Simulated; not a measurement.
# SnO₂: a line through a two-coordinate scan, part 2 of 2

Aim: follow the energy of SnO2 (R-3m, No. 166; 9 atoms in the cell) along one coordinate, slide along a1 + a2 (5.570 Å), with the other held at opening across the cut = 0.40 Å.

DFT LDA+D3(BJ), scalar-relativistic, plane waves, PAW. The steps go on from the part before.

**6. Point (0.333, 0.40 Å)**

File input.yaml:

```yaml
crystal:
  lattice:
    - [-3.2158867152, 0.0, 0.0]
    - [-1.6079433576, -2.7850395911, 0.0]
    - [-1.6079433576, -0.9283465303, 11.9154283105]
  atoms:
    - { symbol: Sn, position: [0.5056003561, 0.5056003561, 0.4831989318] }
    - { symbol: Sn, position: [-0.0536851908, 0.9463148092, 0.1610555725] }
    - { symbol: Sn, position: [0.064885903, 0.064885903, 0.8053422911] }
    - { symbol: O, position: [0.5866948513, 0.5866948513, 0.2399154461] }
    - { symbol: O, position: [0.7052659451, 0.7052659451, 0.8842021647] }
    - { symbol: O, position: [0.1459803982, 0.1459803982, 0.5620588054] }
    - { symbol: O, position: [0.4245058608, 0.4245058608, 0.7264824175] }
    - { symbol: O, position: [0.8652203139, 0.8652203139, 0.4043390582] }
    - { symbol: O, position: [0.305934767, 0.305934767, 0.0821956989] }
basis:
  ecutwfc: 520.0
kpoints:
  mp_grid: { grid: [10, 10, 3] }
hamiltonian:
  xc: lda
  pseudopotentials: { kind: paw, paw: { folder: soft_1 } }
  dispersion: d3bj
scf:
  occupations: { method: gaussian, width: 0.05 }
output:
  forces: true
  stress: true
  eigenvalues: true
```

Run with:

```
$ dft run input.yaml --threads 2 --pin off --max-ram 4096MiB --backend cpu --events-out ev --progress --plain --runs-dir out
```

Log (excerpt; [...] marks lines left out):

```text
Warning: <dir> the record states the generating functional pbe (its physics header spells it `PBE`), which answers neither for hamiltonian.xc's functional nor for the lda family's — results may be inconsistent (PPs are generated against a specific XC)
[...]
Warning: crystal.symmetry: narrowed to the stabiliser of the k-point mesh — unitary ops 12 → 4; excluded 8 operations that carry a point of the 10×10×3 mesh (shift [0, 0, 0]) off the mesh (the run samples exactly the mesh kpoints.mp_grid names, as under crystal.symmetry.detect: false, and [...]
Warning: the engine holds no damping parameters fitted to this dispersion correction and functional, so the run takes those fitted to pbe (hamiltonian.dispersion, under Limitations)
Warning: RAYON_NUM_THREADS=2 ignored (pool sized by the plan → 2); use --threads N
[...]
Pseudopotentials: kind: paw
Pseudopotential: Sn, paw, valence charge 14, recommended cutoff 420 eV (normal), <dir>
Pseudopotential: O, paw, valence charge 6, recommended cutoff 420 eV (normal), <dir>
Functional definition: SPW92
[...]
Crystal: 9 atoms, lattice volume = 106.719 Å³
Basis set: ecut = 520 eV, 2841 PW (Γ)
Bands: 48, of which v1, the nominal top of the filled ones, is band 39 counted from 1 (38 counted from 0)
Symmetry: 4 space group operations
k-points: 86 of 300
[...]
SCF iter   1: F=—  HF=-20972.106716 eV  |F-HF|=—  |Δ(HF+E_count)|=         —  Δρ=6.47e-2  dr2=3.64e0  ethr=3.10e-3  ⟨swp⟩=6.2  Hψ=17289  notcnv=0  defer=8
[...]
SCF iter   8: F=-20970.981576 eV  HF=-20970.981576 eV  |F-HF|=6.42e-9  |Δ(HF+E_count)|=   1.43e-8  Δρ=4.13e-6  dr2=1.29e-8  ethr=1.28e-10  ⟨swp⟩=12.8  Hψ=19512  notcnv=0
[...]
SCF converged after 8 iterations
Free energy (F): -20970.981576 eV
[...]
E sigma→0 (E₀):  -20970.981576 eV
Fermi energy:    9.960204 eV
[...]
--- Forces (eV/Å), atoms counted from 1 ---
  atom   1  Sn     0.00000000    -0.00000000     0.00000000
  atom   2  Sn    -0.00000007    -0.00000004     0.26511782
  atom   3  Sn     0.00000007     0.00000004    -0.26511782
  atom   4  O     -0.00000093    -0.00000053    -0.00309153
  atom   5  O     -0.00000132    -0.00000076     0.37721057
  atom   6  O     -0.00000137    -0.00000079     0.00207320
  atom   7  O      0.00000093     0.00000053     0.00309153
  atom   8  O      0.00000137     0.00000079    -0.00207320
[...]
--- Stress (GPa, compression-positive) ---
       -1.703311       0.000005      -0.000018
        0.000005      -1.703317      -0.000011
       -0.000018      -0.000011       0.406157
  P = ⅓ Tr σ = -1.0002 GPa (-10.002 kbar)
--- Band table (eV; the first three rows and the last of 86) ---
[...]
```

It took 19 s on 2 threads of Arm Neoverse V1, shared host; peak memory 0.65 GiB.

On the map this point reads 295 mJ/m².

**7. Point (0.500, 0.40 Å)**

File input.yaml:

```yaml
crystal:
  lattice:
    - [-3.2158867152, 0.0, 0.0]
    - [-1.6079433576, -2.7850395911, 0.0]
    - [-2.4119150364, -1.3925197955, 11.9154283105]
  atoms:
    - { symbol: Sn, position: [0.4250672008, 0.4250672008, 0.4831989318] }
    - { symbol: Sn, position: [-0.0805277862, 0.9194722138, 0.1610555725] }
    - { symbol: Sn, position: [-0.0693378122, -0.0693378122, 0.8053422911] }
    - { symbol: O, position: [0.5467089436, 0.5467089436, 0.2399154461] }
    - { symbol: O, position: [0.5578989177, 0.5578989177, 0.8842021647] }
    - { symbol: O, position: [0.0523039306, 0.0523039306, 0.5620588054] }
    - { symbol: O, position: [0.3034254579, 0.3034254579, 0.7264824175] }
    - { symbol: O, position: [0.7978304709, 0.7978304709, 0.4043390582] }
    - { symbol: O, position: [0.2922354839, 0.2922354839, 0.0821956989] }
basis:
  ecutwfc: 520.0
kpoints:
  mp_grid: { grid: [10, 10, 3] }
hamiltonian:
  xc: lda
  pseudopotentials: { kind: paw, paw: { folder: soft_1 } }
  dispersion: d3bj
scf:
  occupations: { method: gaussian, width: 0.05 }
output:
  forces: true
  stress: true
  eigenvalues: true
```

Run with:

```
$ dft run input.yaml --threads 2 --pin off --max-ram 4096MiB --backend cpu --events-out ev --progress --plain --runs-dir out
```

Log (excerpt; [...] marks lines left out):

```text
[...]
SCF converged after 8 iterations
Free energy (F): -20970.858854 eV
[...]
E sigma→0 (E₀):  -20970.858854 eV
Fermi energy:    10.019521 eV
[...]
--- Forces (eV/Å), atoms counted from 1 ---
  atom   1  Sn     0.00000000    -0.00000000     0.00000000
  atom   2  Sn    -0.03073909    -0.01774722     0.35943462
  atom   3  Sn     0.03073909     0.01774722    -0.35943462
  atom   4  O      0.00379372     0.00219031    -0.00728732
  atom   5  O     -0.26945761    -0.15557143     0.04840122
  atom   6  O     -0.00060104    -0.00034701     0.00185222
  atom   7  O     -0.00379372    -0.00219031     0.00728732
  atom   8  O      0.00060104     0.00034701    -0.00185222
[...]
--- Stress (GPa, compression-positive) ---
       -1.648285       0.194339       0.801299
        0.194339      -1.872689       0.462630
        0.801299       0.462630       2.156670
  P = ⅓ Tr σ = -0.4548 GPa (-4.548 kbar)
--- Band table (eV; the first three rows and the last of 86) ---
[...]
```

Wall time 20 s (2 threads of Arm Neoverse V1, shared host); peak memory 0.65 GiB.

That is 515 mJ/m² from the zero.

**8. Grid point (0.667, 0.40 Å)**

File input.yaml:

```yaml
crystal:
  lattice:
    - [-3.2158867152, 0.0, 0.0]
    - [-1.6079433576, -2.7850395911, 0.0]
    - [-3.2158867152, -1.8566930607, 11.9154283105]
  atoms:
    - { symbol: Sn, position: [0.3445340455, 0.3445340455, 0.4831989318] }
    - { symbol: Sn, position: [-0.1073703817, 0.8926296183, 0.1610555725] }
    - { symbol: Sn, position: [-0.2035615274, -0.2035615274, 0.8053422911] }
    - { symbol: O, position: [0.5067230359, 0.5067230359, 0.2399154461] }
    - { symbol: O, position: [0.4105318902, 0.4105318902, 0.8842021647] }
    - { symbol: O, position: [-0.0413725369, -0.0413725369, 0.5620588054] }
    - { symbol: O, position: [0.182345055, 0.182345055, 0.7264824175] }
    - { symbol: O, position: [0.7304406279, 0.7304406279, 0.4043390582] }
    - { symbol: O, position: [0.2785362007, 0.2785362007, 0.0821956989] }
basis:
  ecutwfc: 520.0
kpoints:
  mp_grid: { grid: [10, 10, 3] }
hamiltonian:
  xc: lda
  pseudopotentials: { kind: paw, paw: { folder: soft_1 } }
  dispersion: d3bj
scf:
  occupations: { method: gaussian, width: 0.05 }
output:
  forces: true
  stress: true
  eigenvalues: true
  write_density: true
  write_potential: true
  elf: true
  volumetric_format: npy
```

Run with:

```
$ dft run input.yaml --threads 2 --pin off --max-ram 4096MiB --backend cpu --events-out ev --progress --plain --runs-dir out
```

Log:

```text
Warning: <dir> the record states the generating functional pbe (its physics header spells it `PBE`), which answers neither for hamiltonian.xc's functional nor for the lda family's — results may be inconsistent (PPs are generated against a specific XC)
Warning: <dir> the record states the generating functional pbe (its physics header spells it `PBE`), which answers neither for hamiltonian.xc's functional nor for the lda family's — results may be inconsistent (PPs are generated against a specific XC)
Warning: crystal.symmetry: narrowed to the stabiliser of the k-point mesh — unitary ops 12 → 4; excluded 8 operations that carry a point of the 10×10×3 mesh (shift [0, 0, 0]) off the mesh (the run samples exactly the mesh kpoints.mp_grid names, as under crystal.symmetry.detect: false, and its converged state has the mesh's symmetry, not the crystal's; ε∞, the Born charges and the force constants of a linear response (`dielectric:` by the response, `phonons.method: dfpt`) are averaged over those of the crystal's operations that the state keeps within a tolerance, where `mesh_tensors`, `unaveraged_element` or `gamma_mean_max_change_ev_ang2` stands beside them; a row that `dielectric.field_direction` solves alone is averaged likewise, with nothing beside; a Γ-centred mesh of equal divisions is mapped onto itself by every operation and keeps the whole group, as does a half-shifted one under kpoints.further_shifts: images)
Warning: the engine holds no damping parameters fitted to this dispersion correction and functional, so the run takes those fitted to pbe (hamiltonian.dispersion, under Limitations)
Warning: RAYON_NUM_THREADS=2 ignored (pool sized by the plan → 2); use --threads N
[... 7 set-up lines as earlier in the session ...]
Crystal: 9 atoms, lattice volume = 106.719 Å³
Basis set: ecut = 520 eV, 2841 PW (Γ)
Bands: 48, of which v1, the nominal top of the filled ones, is band 39 counted from 1 (38 counted from 0)
[... 1 set-up line as earlier in the session ...]
k-points: 86 of 300
[... 10 set-up lines as earlier in the session ...]
SCF iter   1: F=—  HF=-20971.841433 eV  |F-HF|=—  |Δ(HF+E_count)|=         —  Δρ=6.52e-2  dr2=3.77e0  ethr=3.10e-3  ⟨swp⟩=6.7  Hψ=17560  notcnv=0  defer=1
preconditioner: auto → Resta (q_TF=auto, 2.589 Å⁻¹)  ε∞=3.7  [insulator: Δε(μ)=1.510 eV  Ē_g=19.481 eV  σ=0.050 eV  W_gap=1.00  n_scr=38 (ndim 8)  ℏωp=31.7 eV  f_vac=0.010  D(μ)=0.00/eV (n_scr^D=0)  ε∞_Penn≈3.7]
SCF iter   2: F=—  HF=-20971.006570 eV  |F-HF|=—  |Δ(HF+E_count)|=   8.35e-1  Δρ=3.41e-2  dr2=1.12e0  ethr=3.10e-3  ⟨swp⟩=3.1  Hψ=8693  notcnv=0  defer=258
SCF iter   3: F=—  HF=-20970.652756 eV  |F-HF|=—  |Δ(HF+E_count)|=   3.54e-1  Δρ=4.35e-3  dr2=2.43e-2  ethr=1.43e-3  ⟨swp⟩=2.4  Hψ=5998  notcnv=0  defer=258
SCF iter   4: F=—  HF=-20970.652126 eV  |F-HF|=—  |Δ(HF+E_count)|=   6.30e-4  Δρ=1.40e-3  dr2=1.80e-3  ethr=3.11e-5  ⟨swp⟩=2.0  Hψ=7589  notcnv=0  defer=258
SCF iter   5: F=—  HF=-20970.652599 eV  |F-HF|=—  |Δ(HF+E_count)|=   4.73e-4  Δρ=2.70e-4  dr2=1.08e-4  ethr=2.30e-6  ⟨swp⟩=2.4  Hψ=6043  notcnv=0  defer=258
SCF iter   6: F=—  HF=-20970.652618 eV  |F-HF|=—  |Δ(HF+E_count)|=   1.91e-5  Δρ=8.68e-5  dr2=5.14e-6  ethr=1.39e-7  ⟨swp⟩=2.0  Hψ=6633  notcnv=0  defer=258
SCF iter   7: F=—  HF=-20970.652617 eV  |F-HF|=—  |Δ(HF+E_count)|=   1.82e-6  Δρ=1.84e-5  dr2=2.73e-7  ethr=6.60e-9  ⟨swp⟩=2.5  Hψ=6962  notcnv=0  defer=258
SCF iter   8: F=-20970.652616 eV  HF=-20970.652616 eV  |F-HF|=3.21e-9  |Δ(HF+E_count)|=   2.17e-8  Δρ=3.12e-6  dr2=8.22e-9  ethr=1.28e-10  ⟨swp⟩=17.5  Hψ=33832  notcnv=0
SCF 1 converged in 8 iterations: F = -20970.652616 eV  dr2 = 8.22e-9
SCF converged after 8 iterations
Free energy (F): -20970.652616 eV
Harris-Foulkes:  -20970.652616 eV  (|F-HF|=3.21e-9)
Internal energy: -20970.652616 eV  (E = F + TS)
E sigma→0 (E₀):  -20970.652616 eV
Fermi energy:    10.173103 eV
--- Per-component energies (eV) ---
  E_band       = -179.492151
  E_kinetic    = 1526.627320
  E_local      = -4991.905558  (includes V_loc(G=0)·N_el)
  E_nonlocal   = 777.562402
  E_hartree    = 2277.302753
  E_xc         = -797.047953
  E_vxc        = -787.261943  (∫ρ·V_xc dr)
  E_paw        = -13598.821390  (= ΣΔE_a)
  E_vpaw       = -1259.121126  (= ΣTr[D̂ρ^β])
  E_aug_tail   = 0.001527  (compensation charges beyond the density's cutoff)
  E_ewald      = -6164.223581
  E_disp       = -2.004338  (pairwise vdW)
  E_core_change = 1.856202  (= ΣΔE_core)
  E_smearing   = -0.000000  (= −TS)
  E_closure    = 0.000000  (closes the sum)
  Σ components = -20970.652616   (vs F -20970.652616, Δ=0.00e0)
--- Forces (eV/Å), atoms counted from 1 ---
  atom   1  Sn     0.00000000     0.00000000     0.00000000
  atom   2  Sn     0.00000006     0.00000003     0.53207713
  atom   3  Sn    -0.00000006    -0.00000003    -0.53207713
  atom   4  O      0.00000101     0.00000058    -0.01560382
  atom   5  O     -0.00000225    -0.00000130    -0.50420855
  atom   6  O      0.00000027     0.00000016     0.00155393
  atom   7  O     -0.00000101    -0.00000058     0.01560382
  atom   8  O     -0.00000027    -0.00000016    -0.00155393
  atom   9  O      0.00000225     0.00000130     0.50420855
  max |Σ_I F_I| component: 1.11e-16 eV/Å
--- Stress (GPa, compression-positive) ---
       -2.059740       0.000034      -0.000025
        0.000034      -2.059779      -0.000015
       -0.000025      -0.000015       5.172944
  P = ⅓ Tr σ = 0.3511 GPa (3.511 kbar)
--- Band table (eV; the first three rows and the last of 86) ---
  k-point 0: bands = ["-11.0999", "-11.0851", "-11.0644", "-10.7462", "-10.7462", "-10.7455", "-10.7455", "-10.7248", "-10.7248", "-10.4976", "-10.4976", "-10.4970", "-10.4970", "-10.4679", "-10.4679", "-9.3503", "-8.9999", "-8.8525", "-7.3007", "-7.1774", "-6.6842", "4.8348", "5.2782", "5.5685", "7.1477", "7.1477", "7.3760", "7.3760", "7.4035", "7.4274", "7.4274", "7.4603", "7.8400", "7.8400", "7.8629", "7.8629", "8.0278", "8.0278", "9.4336", "10.7331", "12.4958", "12.8055", "14.4846", "14.6631", "15.4637", "19.6706", "19.6706", "19.8504"]
  k-point 1: bands = ["-11.0989", "-11.0868", "-11.0638", "-10.7463", "-10.7463", "-10.7453", "-10.7453", "-10.7248", "-10.7248", "-10.4976", "-10.4976", "-10.4970", "-10.4970", "-10.4679", "-10.4679", "-9.3130", "-9.1264", "-8.7404", "-7.4630", "-6.9699", "-6.7524", "4.8647", "5.1227", "5.8100", "6.8316", "7.1741", "7.1741", "7.2763", "7.2763", "7.5447", "7.5447", "7.7299", "7.7299", "7.9485", "7.9485", "8.0083", "8.0083", "8.1882", "8.9747", "11.1855", "11.9300", "13.1342", "14.3232", "14.9482", "15.3079", "19.6038", "19.6038", "19.9866"]
  k-point 2: bands = ["-11.0459", "-11.0325", "-11.0087", "-10.8394", "-10.8336", "-10.8149", "-10.7228", "-10.7220", "-10.7008", "-10.5196", "-10.5190", "-10.4981", "-10.4974", "-10.4915", "-10.4688", "-9.2864", "-8.9393", "-8.7831", "-7.1374", "-6.9931", "-6.5325", "4.7378", "4.9486", "5.3107", "6.3224", "6.6842", "6.8482", "6.8861", "6.9530", "7.1668", "7.2781", "7.5945", "7.8228", "7.9728", "8.0057", "8.1254", "8.1684", "8.5040", "9.4392", "11.4464", "12.7698", "13.0703", "14.7777", "15.0517", "15.7507", "18.9260", "19.3693", "19.8735"]
  k-point 85: bands = ["-11.6643", "-11.6388", "-11.6300", "-10.6699", "-10.6666", "-10.6403", "-10.6260", "-10.6235", "-10.5930", "-10.4626", "-10.4603", "-10.4267", "-10.3659", "-10.3658", "-10.3459", "-8.0193", "-7.8941", "-7.7911", "-5.9444", "-5.8144", "-5.5830", "1.8156", "2.1978", "2.5470", "3.9340", "4.2769", "4.6487", "5.2154", "5.3808", "5.6834", "6.8352", "7.6375", "7.8446", "8.0376", "8.2792", "8.4430", "8.5904", "8.6667", "9.5679", "14.0238", "14.2936", "14.7430", "15.9978", "16.6899", "17.0683", "18.6148", "19.2428", "20.0675"]
```

Run time: 27 s. Hardware: 2 threads of Arm Neoverse V1, shared host; peak memory 0.64 GiB.

Axes a, b and c in the maps are those of this run's conventional cell (a, b, c = 3.216, 3.216, 35.746 Å).

Density in a lattice plane of the grid's cell (edges 3.22 and 35.75 Å, at 0.000 of the third edge), which holds Sn and O.

Values in e/Å³, 12 rows by 6 columns:
```
 6.19  2.00  0.36  0.25  0.36  2.00
11.29  4.29  0.38  0.24  0.39  4.29
 8.12  2.42  0.28  0.12  0.28  2.42
 0.01  0.02  0.05  0.07  0.05  0.02
 2.98  1.06  0.35  0.38  0.35  1.06
 1.03  0.58  0.38  0.52  0.38  0.58
 0.04  0.08  0.27  0.50  0.26  0.08
 0.31  0.17  0.05  0.02  0.05  0.17
 0.07  0.11  0.35  0.63  0.35  0.11
 0.22  0.21  0.37  0.64  0.37  0.21
 0.32  0.23  0.26  0.38  0.27  0.23
 0.02  0.03  0.05  0.07  0.05  0.03
```
Columns run along the first of these edges and rows up along the second, over one cell in 6 and 12 even steps from the bottom left corner. Atoms in the plane (fractional): Sn at (0.00, 0.83), Sn at (0.00, 0.05), Sn at (0.00, 0.60), O at (0.00, 0.75), O at (0.00, 0.29), O at (0.00, 0.52), O at (0.00, 0.91), O at (0.00, 0.13), O at (0.00, 0.36).

ELF in the same plane.

Ten even steps from ' ' (0.00) to '@' (0.82):
```
  ..::--::..
%%@@==  ==@@
::::==**==::
::..==##==..
==@@==..==@@
    --++--  
    ..--..  
    ::..::  
++::  ..  ::
@@**::::::**
    ..::..  
....::--::..
@@@@==  ==@@
**@@++..++@@
    --==--  
    --++--  
@@%%::::::%%
::  ..--..  
    ::..::  
            
```
Columns run along the first of these edges and rows up along the second, over one cell in 6 and 20 even steps from the bottom left corner. Atoms in the plane (fractional): Sn at (0.00, 0.83), Sn at (0.00, 0.05), Sn at (0.00, 0.60), O at (0.00, 0.75), O at (0.00, 0.29), O at (0.00, 0.52), O at (0.00, 0.91), O at (0.00, 0.13), O at (0.00, 0.36).

Both are smooth fields of the valence electrons: close to the nuclei they are not physical.

Outside the cores ELF peaks at 0.88 in the shell around O, 0.6 Å from O; 0.88 beside O, off the lines to its neighbours, 0.6 Å from O.

That is 884 mJ/m² from the zero.

**9. Grid point (0.833, 0.40 Å)**

File input.yaml:

```yaml
crystal:
  lattice:
    - [-3.2158867152, 0.0, 0.0]
    - [-1.6079433576, -2.7850395911, 0.0]
    - [-4.019858394, -2.3208663258, 11.9154283105]
  atoms:
    - { symbol: Sn, position: [0.2640008902, 0.2640008902, 0.4831989318] }
    - { symbol: Sn, position: [-0.1342129771, 0.8657870229, 0.1610555725] }
    - { symbol: Sn, position: [-0.3377852426, -0.3377852426, 0.8053422911] }
    - { symbol: O, position: [0.4667371283, 0.4667371283, 0.2399154461] }
    - { symbol: O, position: [0.2631648628, 0.2631648628, 0.8842021647] }
    - { symbol: O, position: [-0.1350490045, -0.1350490045, 0.5620588054] }
    - { symbol: O, position: [0.0612646521, 0.0612646521, 0.7264824175] }
    - { symbol: O, position: [0.6630507848, 0.6630507848, 0.4043390582] }
    - { symbol: O, position: [0.2648369176, 0.2648369176, 0.0821956989] }
basis:
  ecutwfc: 520.0
kpoints:
  mp_grid: { grid: [10, 10, 3] }
hamiltonian:
  xc: lda
  pseudopotentials: { kind: paw, paw: { folder: soft_1 } }
  dispersion: d3bj
scf:
  occupations: { method: gaussian, width: 0.05 }
output:
  forces: true
  stress: true
  eigenvalues: true
```

Run with:

```
$ dft run input.yaml --threads 2 --pin off --max-ram 4096MiB --backend cpu --events-out ev --progress --plain --runs-dir out
```

Log (excerpt; [...] marks lines left out):

```text
Warning: <dir> the record states the generating functional pbe (its physics header spells it `PBE`), which answers neither for hamiltonian.xc's functional nor for the lda family's — results may be inconsistent (PPs are generated against a specific XC)
[...]
Warning: the engine holds no damping parameters fitted to this dispersion correction and functional, so the run takes those fitted to pbe (hamiltonian.dispersion, under Limitations)
Warning: RAYON_NUM_THREADS=2 ignored (pool sized by the plan → 2); use --threads N
[...]
[... 4 set-up lines as earlier in the session ...]
[...]
Crystal: 9 atoms, lattice volume = 106.719 Å³
Basis set: ecut = 520 eV, 2825 PW (Γ)
Bands: 48, of which v1, the nominal top of the filled ones, is band 39 counted from 1 (38 counted from 0)
[... 1 set-up line as earlier in the session ...]
Space group: C2/m (ITA 12), of the structure as read, at distance tolerance 4.7e-5 Å
k-points: 86 of 300
[...]
SCF iter   1: F=—  HF=-20972.035425 eV  |F-HF|=—  |Δ(HF+E_count)|=         —  Δρ=6.49e-2  dr2=3.68e0  ethr=3.10e-3  ⟨swp⟩=6.4  Hψ=17407  notcnv=0  defer=7
[...]
SCF iter   8: F=-20970.888311 eV  HF=-20970.888311 eV  |F-HF|=3.35e-9  |Δ(HF+E_count)|=   9.28e-9  Δρ=3.39e-6  dr2=9.14e-9  ethr=1.28e-10  ⟨swp⟩=12.2  Hψ=19480  notcnv=0
[...]
SCF converged after 8 iterations
Free energy (F): -20970.888311 eV
[...]
E sigma→0 (E₀):  -20970.888311 eV
Fermi energy:    10.051742 eV
[...]
--- Forces (eV/Å), atoms counted from 1 ---
  atom   1  Sn     0.00000000     0.00000000     0.00000000
  atom   2  Sn    -0.01778048    -0.01026557     0.29794176
  atom   3  Sn     0.01778048     0.01026557    -0.29794176
  atom   4  O     -0.01906941    -0.01100973    -0.00785351
  atom   5  O      0.27356054     0.15794025     0.04080166
  atom   6  O      0.00078255     0.00045181     0.00184710
  atom   7  O      0.01906941     0.01100973     0.00785351
  atom   8  O     -0.00078255    -0.00045181    -0.00184710
[...]
--- Stress (GPa, compression-positive) ---
       -1.411642       0.380530      -1.272626
        0.380530      -1.851041      -0.734751
       -1.272626      -0.734751       1.787420
  P = ⅓ Tr σ = -0.4918 GPa (-4.918 kbar)
--- Band table (eV; the first three rows and the last of 86) ---
[...]
```

It took 20 s on 2 threads of Arm Neoverse V1, shared host; peak memory 0.65 GiB.

Energy on the map's scale: 462 mJ/m².

**10. Results**

What follows sums up all 2 parts.

| slide along a1 + a2 (5.570 Å) | step | energy (mJ/m²) | slope (mJ/m² per unit fraction) | pressure (GPa) | band gap on the k-mesh (eV) | largest force on an atom (eV/Å) |
| --- | --- | --- | --- | --- | --- | --- |
| 0.000 | 3 | 132 | 0 | −1.10 | 1.55 | 0.37 |
| 0.167 | 5 | 276 | 786 | −0.92 | 1.45 | 0.31 |
| 0.333 | 6 | 295 | 0 | −1.00 | 1.50 | 0.38 |
| 0.500 | 7 | 515 | 2796 | −0.46 | 1.42 | 0.36 |
| 0.667 | 8 | 884 | 0 | 0.35 | 1.12 | 0.53 |
| 0.833 | 9 | 462 | −3583 | −0.49 | 1.38 | 0.32 |

Energies count from the perfect crystal. Slopes come from the forces (and the stress, where the cell changes), not from differences of energies.

```csv
run,outcome
"step 4, run with starting moments, basis.precision f64, chi_scale 0.0, eigensolver.kind davidson, spin_polarized true, ecutwfc left out (against step 3)",+3.5 meV/atom
```

In words: Of the points computed the energy is lowest at 0.000, 132 mJ/m² from the zero. The highest point computed, at 0.667, lies 752 mJ/m² above the lowest. This is one cut through a surface in two coordinates; the map's lowest point lies off it. A rigid map gives upper bounds: relaxing the other coordinates can only lower a point. The gap on the mesh closes on part of the grid.

These are semilocal Kohn-Sham gaps, which aren't the measured quantity. Such gaps usually fall short of the measured ones. Spin-orbit coupling is left out, though the cell holds Sn; it can move the gap.
